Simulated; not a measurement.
# SrNbO3: from a guess to a relaxed structure, part 2 of 3

The task: take a trial cell of SrNbO3 to zero force and stress.

DFT PBE, scalar-relativistic, plane waves, PAW. The steps go on from the part before.

### Step 4. Relaxation on the finer mesh

The end of the coarse run is made exact in the group found at a tolerance of 0.06 Å and reduced to its primitive cell.

The input, input.yaml:

```yaml
crystal:
  lattice:
    - [4.377659366, 0.0, 0.0]
    - [0.0, 4.377659366, 0.0]
    - [0.0, 0.0, 4.377659366]
  atoms:
    - { symbol: Sr, position: [0.5, 0.5, 0.5] }
    - { symbol: Nb, position: [0.0, 0.0, 0.0], spin: 2.17 }
    - { symbol: O, position: [0.5, 0.5, 0.0] }
    - { symbol: O, position: [0.5, 0.0, 0.5] }
    - { symbol: O, position: [0.0, 0.5, 0.5] }
basis:
  ecutwfc: 420
kpoints:
  mp_grid: { grid: [8, 8, 8] }
hamiltonian:
  xc: pbe
scf:
  occupations: { method: gaussian, width: 0.1 }
output:
  forces: true
  stress: true
  eigenvalues: true
  populations: true
  write_density: true
  write_potential: true
  elf: true
  volumetric_format: npy
magnetization:
  spin_polarized: true
relax:
  adjacent_minimum: "off"
  f_tol: 0.01
  max_steps: 80
  cell: { stress_tol: 0.05 }
```

Launch:

```console
$ dft run input.yaml --threads 1 --pin off --max-ram 2560MiB --backend cpu --events-out ev --progress --plain --runs-dir out
```

The program printed:

```text
Warning: RAYON_NUM_THREADS=1 ignored (pool sized by the plan → 1); use --threads N
Engine: dft, x86_64-unknown-linux-gnu
Pseudopotentials: kind: paw
Pseudopotential: Sr, paw, valence charge 10, recommended cutoff 420 eV (normal), Sr.paw
Pseudopotential: Nb, paw, valence charge 13, recommended cutoff 420 eV (normal), Nb.paw
Pseudopotential: O, paw, valence charge 6, recommended cutoff 420 eV (normal), O.paw
Functional definition: PBE
  parameter kappa = 0.804
  parameter beta = 0.06672455060314922
  exchange = pbe_x(kappa = kappa, mu = beta*pi^2/3)
  correlation = pbe_c(beta = beta)
Crystal: 5 atoms, lattice volume = 83.893 Å³
Basis set: ecut = 420 eV, 1647 PW (Γ), exchange–correlation on 60×60×60 points (8 copies of the dense FFT grid, shifted against one another)
Bands: 27, of which v1, the nominal top of the filled ones, is band 21 counted from 1 (20 counted from 0)
Symmetry: 48 space group operations
Space group: Pm-3m (ITA 221), of the structure as read, at distance tolerance 4.4e-5 Å
Magnetic group: BNS 221.92 (UNI 1594), of the structure as read, at distance tolerance 4.4e-5 Å
k-points: 35 of 512
Non-local potential: Sr, projectors of the file, l = 0: 3, l = 1: 2, l = 2: 2
Non-local potential: Nb, projectors of the file, l = 0: 3, l = 1: 2, l = 2: 2, l = 3: 1
Non-local potential: O, projectors of the file, l = 0: 2, l = 1: 2, l = 2: 1
PAW form: soft (Blöchl's): semilocal exchange-correlation on the pseudo side does not see the compensation charge
PAW one-centre angular grid: Sr, 110 points (default); XC on 64 Gauss nodes
PAW one-centre angular grid: Nb, 590 points (default); XC on 64 Gauss nodes
PAW one-centre angular grid: O, 110 points (default); XC on 64 Gauss nodes
Initial density: superposition of atomic densities (chi_scale 0.1, normalization cell, long waves kept (reshape's long-wave potential 0.01 eV rms))
Starting moments: Σ|m| = 2.17 μB on 1 of 5 sites
Initial wavefunctions: pseudopotential atomic-orbital guess
Functional: x = pbe(κ = 0.804, μ = 0.2195149727645171), c = pbe(β = 0.06672455060314922)
SCF iter   1: F=—  HF=-9793.410746 eV  |F-HF|=—  |Δ(HF+E_count)|=         —  Δρ=4.59e-2 (↑4.59e-2 ↓3.53e-2)  dr2=1.24e1  dr2_m=1.69e-1  M=1.000 μB ∫|m|=2.103 μB  β_m=0.30  ethr=3.10e-3  ⟨swp⟩=7.9  Hψ=10332  notcnv=0
Mixer restart at iter 1: flushing history
preconditioner: auto → Kerker (q_TF=auto, 2.421 Å⁻¹)  [metal: Δε(μ)=0.001 eV  Ē_g=10.064 eV  σ=0.100 eV  W_gap=0.01  n_scr=18 (ndim 8)  ℏωp=22.6 eV  f_vac=0.000  D(μ)=5.75/eV (n_scr^D=80)]
spin=Collinear: Kerker preconditioning applied to the charge; magnetization (m = ρ↑ − ρ↓) channel mixes plain (no charge-response kernel on spin).
SCF iter   2: F=—  HF=-9793.370824 eV  |F-HF|=—  |Δ(HF+E_count)|=   3.99e-2  Δρ=3.52e-2 (↑3.52e-2 ↓2.84e-2)  dr2=8.65e0  dr2_m=8.39e-2  M=1.000 μB ∫|m|=2.106 μB  β_m=0.57  ethr=3.10e-3  ⟨swp⟩=2.2  Hψ=2840  notcnv=0  defer=52
SCF iter   3: F=—  HF=-9790.837567 eV  |F-HF|=—  |Δ(HF+E_count)|=    2.53e0  Δρ=3.21e-2 (↑3.21e-2 ↓2.61e-2)  dr2=2.65e0  dr2_m=8.54e-2  M=1.576 μB ∫|m|=2.439 μB  β_m=0.80  ethr=3.10e-3  ⟨swp⟩=3.2  Hψ=4251  notcnv=0  defer=54
SCF iter   4: F=—  HF=-9791.574059 eV  |F-HF|=—  |Δ(HF+E_count)|=   7.36e-1  Δρ=1.42e-2 (↑1.42e-2 ↓9.25e-3)  dr2=1.89e-1  dr2_m=3.07e-2  M=1.579 μB ∫|m|=2.615 μB  β_m=0.86  ethr=3.10e-3  ⟨swp⟩=2.7  Hψ=3532  notcnv=0  defer=31
SCF iter   5: F=—  HF=-9791.934695 eV  |F-HF|=—  |Δ(HF+E_count)|=         —  Δρ=2.25e-2 (↑2.17e-2 ↓2.25e-2)  dr2=2.30e-2  dr2_m=3.71e-1  M=1.000 μB ∫|m|=3.964 μB  β_m=1.00  ethr=4.61e-4  ⟨swp⟩=2.4  Hψ=3823  notcnv=0  defer=30
Mixer restart at iter 5: flushing history
SCF iter   6: F=—  HF=-9791.831312 eV  |F-HF|=—  |Δ(HF+E_count)|=   1.03e-1  Δρ=8.09e-3 (↑8.09e-3 ↓3.93e-3)  dr2=2.96e-2  dr2_m=2.59e-2  M=1.000 μB ∫|m|=4.301 μB  β_m=0.86  ethr=1.22e-4  ⟨swp⟩=2.0  Hψ=3778  notcnv=0  defer=41
SCF iter   7: F=—  HF=-9791.839614 eV  |F-HF|=—  |Δ(HF+E_count)|=   8.30e-3  Δρ=2.93e-3 (↑2.87e-3 ↓2.93e-3)  dr2=1.08e-2  dr2_m=4.70e-3  M=1.000 μB ∫|m|=4.389 μB  β_m=0.93  ethr=7.21e-5  ⟨swp⟩=2.0  Hψ=3308  notcnv=0  defer=43
SCF iter   8: F=—  HF=-9791.838381 eV  |F-HF|=—  |Δ(HF+E_count)|=   1.23e-3  Δρ=1.18e-3 (↑1.18e-3 ↓7.60e-4)  dr2=1.34e-3  dr2_m=3.36e-4  M=1.000 μB ∫|m|=4.362 μB  β_m=0.86  ethr=2.65e-5  ⟨swp⟩=2.2  Hψ=3055  notcnv=0  defer=44
SCF iter   9: F=—  HF=-9791.839174 eV  |F-HF|=—  |Δ(HF+E_count)|=   7.93e-4  Δρ=7.59e-4 (↑7.59e-4 ↓1.39e-4)  dr2=1.02e-3  dr2_m=1.15e-4  M=1.000 μB ∫|m|=4.351 μB  β_m=0.93  ethr=3.28e-6  ⟨swp⟩=2.0  Hψ=2827  notcnv=0  defer=44
SCF iter  10: F=—  HF=-9791.839308 eV  |F-HF|=—  |Δ(HF+E_count)|=   1.34e-4  Δρ=1.66e-4 (↑1.66e-4 ↓1.07e-4)  dr2=8.74e-5  dr2_m=2.19e-6  M=1.000 μB ∫|m|=4.354 μB  β_m=0.96  ethr=2.48e-6  ⟨swp⟩=2.4  Hψ=2809  notcnv=0  defer=43
SCF iter  11: F=—  HF=-9791.839193 eV  |F-HF|=—  |Δ(HF+E_count)|=   1.15e-4  Δρ=3.94e-5 (↑3.94e-5 ↓2.40e-5)  dr2=3.45e-6  dr2_m=1.79e-7  M=1.000 μB ∫|m|=4.364 μB  β_m=0.98  ethr=2.13e-7  ⟨swp⟩=1.8  Hψ=2710  notcnv=0  defer=43
SCF iter  12: F=—  HF=-9791.839196 eV  |F-HF|=—  |Δ(HF+E_count)|=   3.39e-6  Δρ=1.61e-5 (↑1.61e-5 ↓8.04e-6)  dr2=4.25e-7  dr2_m=7.45e-8  M=1.000 μB ∫|m|=4.363 μB  β_m=0.99  ethr=8.42e-9  ⟨swp⟩=2.0  Hψ=3196  notcnv=0  defer=43
SCF iter  13: F=—  HF=-9791.839197 eV  |F-HF|=—  |Δ(HF+E_count)|=   2.29e-7  Δρ=4.07e-6 (↑4.07e-6 ↓1.49e-6)  dr2=1.87e-8  dr2_m=2.30e-9  M=1.000 μB ∫|m|=4.364 μB  β_m=1.00  ethr=1.04e-9  ⟨swp⟩=2.2  Hψ=2631  notcnv=0  defer=43
SCF iter  14: F=—  HF=-9791.839197 eV  |F-HF|=—  |Δ(HF+E_count)|=   9.41e-9  Δρ=3.22e-6 (↑3.22e-6 ↓6.80e-7)  dr2=1.34e-8  dr2_m=2.67e-9  M=1.000 μB ∫|m|=4.364 μB  β_m=1.00  ethr=4.57e-11  ⟨swp⟩=2.9  Hψ=3486  notcnv=0  defer=43
SCF iter  15: F=-9791.839197 eV  HF=-9791.839197 eV  |F-HF|=9.37e-10  |Δ(HF+E_count)|=  8.19e-10  Δρ=6.76e-7 (↑6.76e-7 ↓1.67e-7)  dr2=1.07e-9  dr2_m=6.05e-11  M=1.000 μB ∫|m|=4.364 μB  ethr=3.27e-11  ⟨swp⟩=9.0  Hψ=11912  notcnv=0
SCF 1 converged in 15 iterations: F = -9791.839197 eV  dr2 = 1.07e-9
relax step   1: F+E_penalty+E_count = -9791.83919665 eV  Δ(F+E_penalty+E_count) = +0.000e0 eV  max|allowed force component| = 1.549e-29 eV/Å  Δτ_max = 0.0000 Å  P = +1.510 GPa  Ω = 83.893 Å³  (15 SCF iters, dr2 threshold 1.00e-7 eV, accepted)
[... 17 lines left out ...]
relax step   2: F+E_penalty+E_count = -9791.84239947 eV  Δ(F+E_penalty+E_count) = -3.203e-3 eV  max|allowed force component| = 7.496e-30 eV/Å  Δτ_max = 0.0000 Å  P = -0.023 GPa  Ω = 85.574 Å³  energy of the carried Pulay correction = -4.461e-3 eV  (8 SCF iters, dr2 threshold 5.00e-7 eV, accepted)
[... 16 lines left out ...]
relax step   3: F+E_penalty+E_count = -9791.84765915 eV  Δ(F+E_penalty+E_count) = -5.260e-3 eV  max|allowed force component| = 4.733e-30 eV/Å  Δτ_max = 0.0000 Å  P = +0.078 GPa  Ω = 85.574 Å³  stress off target by 7.81e-2 GPa  SCF on the basis re-selected at this cell (its energy is not comparable with the rows above)  (11 SCF iters)
[... 14 lines left out ...]
relax step   4: F+E_penalty+E_count = -9791.84745534 eV  Δ(F+E_penalty+E_count) = +2.038e-4 eV  max|allowed force component| = 6.140e-30 eV/Å  Δτ_max = 0.0000 Å  P = +0.006 GPa  Ω = 85.661 Å³  energy of the carried Pulay correction = -2.267e-4 eV  (8 SCF iters, dr2 threshold 1.52e-8 eV, accepted)
[... 11 lines left out ...]
relax step   5: F+E_penalty+E_count = -9791.84748018 eV  Δ(F+E_penalty+E_count) = -2.484e-5 eV  max|allowed force component| = 5.101e-30 eV/Å  Δτ_max = 0.0000 Å  P = +0.008 GPa  Ω = 85.661 Å³  stress off target by 7.61e-3 GPa  SCF on the basis re-selected at this cell (its energy is not comparable with the rows above)  (7 SCF iters)
basis re-selected at this cell: Δ(F+E_penalty+E_count) = -2.484e-5 eV, ΔP = +0.001 GPa vs the last step (what re-selecting the basis moved, of the pressure what is left beyond the Pulay correction that the steps carried, after the strain that the cell walked since its last selection, with what the two solves' SCF thresholds leave and, on support functions, any second-order correction that the steps lacked; it is no measure of the basis error at this ecutwfc). This SCF's stress stands 7.61e-3 GPa from its target on what of the cell is left free (relax.cell.stress_tol is 5.00e-2 GPa) and its largest allowed force component is 5.10e-30 eV/Å (relax.f_tol is 1.00e-2 eV/Å): within both
SCF converged after 7 iterations
Magnetization: 1.0000 μB (21.0000 up, 20.0000 down)
Absolute magnetization: 4.4190 μB (∫|ρ↑−ρ↓|, with the PAW one-centre terms)
Spin contamination: 1.2458 ħ² per cell (⟨S²⟩ above its minimum at these occupations)
Per-site moments (μB) at R_I (Å): [(-0.09580493836607647, 0.9091917177001073), (2.171754752822073, 1.285791257968782), (-0.5117618091713171, 0.9091917177001073), (-0.5117618091713175, 0.9091917177001073), (-0.5117618091713172, 0.9091917177001073)]
Free energy (F): -9791.847480 eV
Harris-Foulkes:  -9791.847480 eV  (|F-HF|=7.28e-12)
Internal energy: -9791.819651 eV  (E = F + TS)
E sigma→0 (E₀):  -9791.833566 eV
Entropy (-TS):   -0.027829 eV (-5.566 meV/atom)
Fermi energy:    7.047007 eV
--- Per-component energies (eV) ---
  E_band       = -289.389284
  E_kinetic    = 1152.303585
  E_local      = -2621.921826  (includes V_loc(G=0)·N_el)
  E_nonlocal   = 473.080764
  E_hartree    = 804.669465
  E_xc         = -564.358492
  E_vxc        = -649.401349  (∫ρ·V_xc dr)
  E_paw        = -6240.823725  (= ΣΔE_a)
  E_vpaw       = -252.796410  (= ΣTr[D̂ρ^β])
  E_aug_tail   = 0.006979  (compensation charges beyond the density's cutoff)
  E_ewald      = -2794.776401
  E_smearing   = -0.027829  (= −TS)
  E_closure    = -0.000000  (closes the sum)
  Σ components = -9791.847480   (vs F -9791.847480, Δ=0.00e0)
--- Forces (eV/Å), atoms counted from 1 ---
  atom   1  Sr    -0.00000000     0.00000000    -0.00000000
  atom   2  Nb     0.00000000     0.00000000     0.00000000
  atom   3  O     -0.00000000    -0.00000000    -0.00000000
  atom   4  O      0.00000000     0.00000000     0.00000000
  atom   5  O      0.00000000    -0.00000000    -0.00000000
  max |Σ_I F_I| component: 1.14e-29 eV/Å
--- Stress (GPa, compression-positive) ---
        0.007610      -0.000000       0.000000
       -0.000000       0.007610       0.000000
        0.000000       0.000000       0.007610
  P = ⅓ Tr σ = 0.0076 GPa (0.076 kbar)
--- Band table (eV; the first three rows and the last of 70) ---
  k-point 0 ↑: bands = ["-49.7701", "-25.8136", "-25.8136", "-25.8136", "-23.7241", "-8.9898", "-8.9371", "-8.9371", "-6.4724", "-6.4724", "-6.4724", "5.4239", "5.4239", "5.4239", "5.8561", "5.8561", "5.8561", "6.0725", "6.0725", "6.7272", "6.7272", "6.7272", "7.2947", "7.5538", "7.5538", "7.5538", "15.1338"]
[... 3 lines left out ...]
--- Relaxed structure (3 steps of the walk, 3 accepted, 2 SCFs on fresh bases) ---
  F+E_penalty+E_count = -9791.84748018 eV   max|allowed force component| = 5.101e-30 eV/Å   (the final SCF, on the basis selected at the relaxed cell)
  cell:  # Å, volume = 85.6613 Å³
    - [4.4082022676368835, 1.2839532962581572e-34, 1.2839532962581572e-34]
    - [1.2839532962581572e-34, 4.4082022676368835, 0.0]
    - [-2.5679065925163143e-34, 0.0, 4.4082022676368835]
  atoms:
    - { symbol: Sr, position: [0.5, 0.5, 0.5] }
    - { symbol: Nb, position: [-1.62229768836807e-35, -1.2258887899392188e-36, -4.5827618316670546e-38] }
    - { symbol: O, position: [0.5, 0.5, 1.8331047326251633e-37] }
    - { symbol: O, position: [0.5, 4.35362374009454e-37, 0.5] }
    - { symbol: O, position: [1.649794259342954e-36, 0.5, 0.5] }
--- Löwdin populations: 5 sites ---
  site symbol       q [e]    m [muB]
     0     Sr      8.2093    -0.0725
     1     Nb     11.8703     2.6776
     2      O      6.8400    -0.5582
     3      O      6.8400    -0.5582
     4      O      6.8400    -0.5582
  spilling = 0.009764 (of n_electrons = 41.000000)
```

It took 74 s on 1 thread of Intel Xeon at 2.70GHz, shared host; peak memory 0.48 GiB.

Relaxation path:

| step | energy from step 1 (eV/cell) | largest force component (eV/Å) | pressure (GPa) | volume (Å³) |
| --- | --- | --- | --- | --- |
| 1 | 0.0000 | 0.0000 | 1.51 | 83.89 |
| 2 | -0.0032 | 0.0000 | -0.02 | 85.57 |
| 3 | -0.0085 | 0.0000 | 0.08 | 85.57 |
| 4 | -0.0083 | 0.0000 | 0.01 | 85.66 |
| 5 | -0.0083 | 0.0000 | 0.01 | 85.66 |

Step 1 is the start. Steps 3, 5 each repeat the geometry before them on a plane-wave basis chosen anew, so the energy can jump there without any move.

|  | before | after | change |
| --- | --- | --- | --- |
| a (Å) | 4.378 | 4.408 | +0.7 % |
| b (Å) | 4.378 | 4.408 | +0.7 % |
| c (Å) | 4.378 | 4.408 | +0.7 % |
| volume (Å³/atom) | 16.78 | 17.13 | +2.1 % |
| shortest distance (Å) | 2.189 | 2.204 | +0.7 % |
| space group (0.01 Å) | Pm-3m | Pm-3m | same |

The run keeps the 48 symmetry operations of the start, so it could not have lowered the symmetry.

Per atom:

```csv
atom,moment in the atom's sphere (μB),Löwdin electrons
Sr1,-0.10,8.21
Nb2,2.17,11.87
O3,-0.51,6.84
O4,-0.51,6.84
O5,-0.51,6.84
```

The Löwdin counts miss 0.40 of the 41 electrons, which the atomic orbitals do not span, so they are no charges.

Density in a lattice plane of the grid's cell (edges 4.41 and 4.41 Å, at 0.500 of the third edge), which holds Sr and O.

Values in e/Å³, 12 rows by 12 columns:
```
0.03 0.04 0.06 0.16 0.66 2.67 4.58 2.67 0.66 0.16 0.06 0.04
0.06 0.06 0.06 0.10 0.27 0.71 1.06 0.71 0.27 0.10 0.06 0.06
0.20 0.16 0.10 0.09 0.18 0.40 0.54 0.40 0.18 0.09 0.10 0.16
1.00 0.66 0.27 0.18 0.51 1.26 1.68 1.26 0.51 0.18 0.27 0.66
4.55 2.67 0.71 0.40 1.26 2.51 2.57 2.51 1.26 0.40 0.71 2.67
7.24 4.58 1.06 0.54 1.68 2.57 1.60 2.57 1.68 0.54 1.06 4.58
4.55 2.67 0.71 0.40 1.26 2.51 2.57 2.51 1.26 0.40 0.71 2.67
1.00 0.66 0.27 0.18 0.51 1.26 1.68 1.26 0.51 0.18 0.27 0.66
0.20 0.16 0.10 0.09 0.18 0.40 0.54 0.40 0.18 0.09 0.10 0.16
0.06 0.06 0.06 0.10 0.27 0.71 1.06 0.71 0.27 0.10 0.06 0.06
0.03 0.04 0.06 0.16 0.66 2.67 4.58 2.67 0.66 0.16 0.06 0.04
0.03 0.03 0.06 0.20 1.00 4.55 7.24 4.55 1.00 0.20 0.06 0.03
```
Columns run along the first of these edges and rows up along the second, over one cell in 12 and 12 even steps from the bottom left corner. Atoms in the plane (fractional): Sr at (0.50, 0.50), O at (0.50, 0.00), O at (0.00, 0.50).

ELF in the same plane.

Ten even steps from ' ' (0.04) to '@' (0.84):
```
          ::++##@@@@@@##**##@@@@@@##++::        
          ..--**%%@@@@@@@@@@@@@@%%**--..        
            ..--++##%%%%%%%%%%##++--..          
::::..          ..::--======--::..          ..::
++++==::          ....::::::....          ::==++
%%%%##++::      ::++**######**++::      ::++##%%
@@@@@@%%==..  --##@@@@@@@@@@@@@@##--  ..==%%@@@@
%%@@@@@@**::..++%%@@@@%%##%%@@@@%%++..::**@@@@@@
**##@@@@##--::**@@@@##==::==##@@@@**::--##@@@@##
--**%%@@##--::**@@@@**..  ..**@@@@**::--##@@%%**
**##@@@@##--::**@@@@##==::==##@@@@**::--##@@@@##
%%@@@@@@**::..++%%@@@@%%##%%@@@@%%++..::**@@@@@@
@@@@@@%%==..  --##@@@@@@@@@@@@@@##--  ..==%%@@@@
%%%%##++::      ::++**######**++::      ::++##%%
++++==::          ....::::::....          ::==++
::::..          ..::--======--::..          ..::
            ..--++##%%%%%%%%%%##++--..          
          ..--**%%@@@@@@@@@@@@@@%%**--..        
          ::++##@@@@@@##**##@@@@@@##++::        
        ..::++##@@@@%%++--++%%@@@@##++::..      
```
Columns run along the first of these edges and rows up along the second, over one cell in 24 and 20 even steps from the bottom left corner. Atoms in the plane (fractional): Sr at (0.50, 0.50), O at (0.50, 0.00), O at (0.00, 0.50).

Both are smooth fields of the valence electrons: close to the nuclei they are not physical.

Spin density (up less down) in a lattice plane of the grid's cell (edges 4.41 and 4.41 Å, at 0.500 of the third edge), which holds Sr and O.

Ten even steps from ' ' (-0.80 e/Å³) to '@' (0.01 e/Å³):
```
@@@@@@@@@@@@@@@@@@##++..  ..++##@@@@@@@@@@@@@@@@
@@@@@@@@@@@@@@@@@@%%**==--==**%%@@@@@@@@@@@@@@@@
@@@@@@@@@@@@@@@@@@@@%%######%%@@@@@@@@@@@@@@@@@@
@@@@@@@@@@@@@@@@@@@@@@@@@@@@@@@@@@@@@@@@@@@@@@@@
@@@@@@@@@@@@@@@@@@@@@@@@@@@@@@@@@@@@@@@@@@@@@@@@
@@@@@@@@@@@@@@@@@@@@@@@@@@@@@@@@@@@@@@@@@@@@@@@@
%%%%@@@@@@@@@@@@@@@@@@@@@@@@@@@@@@@@@@@@@@@@@@%%
****##%%@@@@@@@@@@@@@@@@@@@@@@@@@@@@@@@@@@%%##**
--::--**%%@@@@@@@@@@@@@@@@@@@@@@@@@@@@@@%%**--::
..  ..++%%@@@@@@@@@@@@@@@@@@@@@@@@@@@@@@%%++..  
--::--**%%@@@@@@@@@@@@@@@@@@@@@@@@@@@@@@%%**--::
****##%%@@@@@@@@@@@@@@@@@@@@@@@@@@@@@@@@@@%%##**
%%%%@@@@@@@@@@@@@@@@@@@@@@@@@@@@@@@@@@@@@@@@@@%%
@@@@@@@@@@@@@@@@@@@@@@@@@@@@@@@@@@@@@@@@@@@@@@@@
@@@@@@@@@@@@@@@@@@@@@@@@@@@@@@@@@@@@@@@@@@@@@@@@
@@@@@@@@@@@@@@@@@@@@@@@@@@@@@@@@@@@@@@@@@@@@@@@@
@@@@@@@@@@@@@@@@@@@@%%######%%@@@@@@@@@@@@@@@@@@
@@@@@@@@@@@@@@@@@@%%**==--==**%%@@@@@@@@@@@@@@@@
@@@@@@@@@@@@@@@@@@##++..  ..++##@@@@@@@@@@@@@@@@
@@@@@@@@@@@@@@@@@@##++--..--++##@@@@@@@@@@@@@@@@
```
Columns run along the first of these edges and rows up along the second, over one cell in 24 and 20 even steps from the bottom left corner. Atoms in the plane (fractional): Sr at (0.50, 0.50), O at (0.50, 0.00), O at (0.00, 0.50).

Maxima of ELF outside the ion cores: 0.84 in the shell around O, 0.6 Å from O.

[end of part 2 of 3]
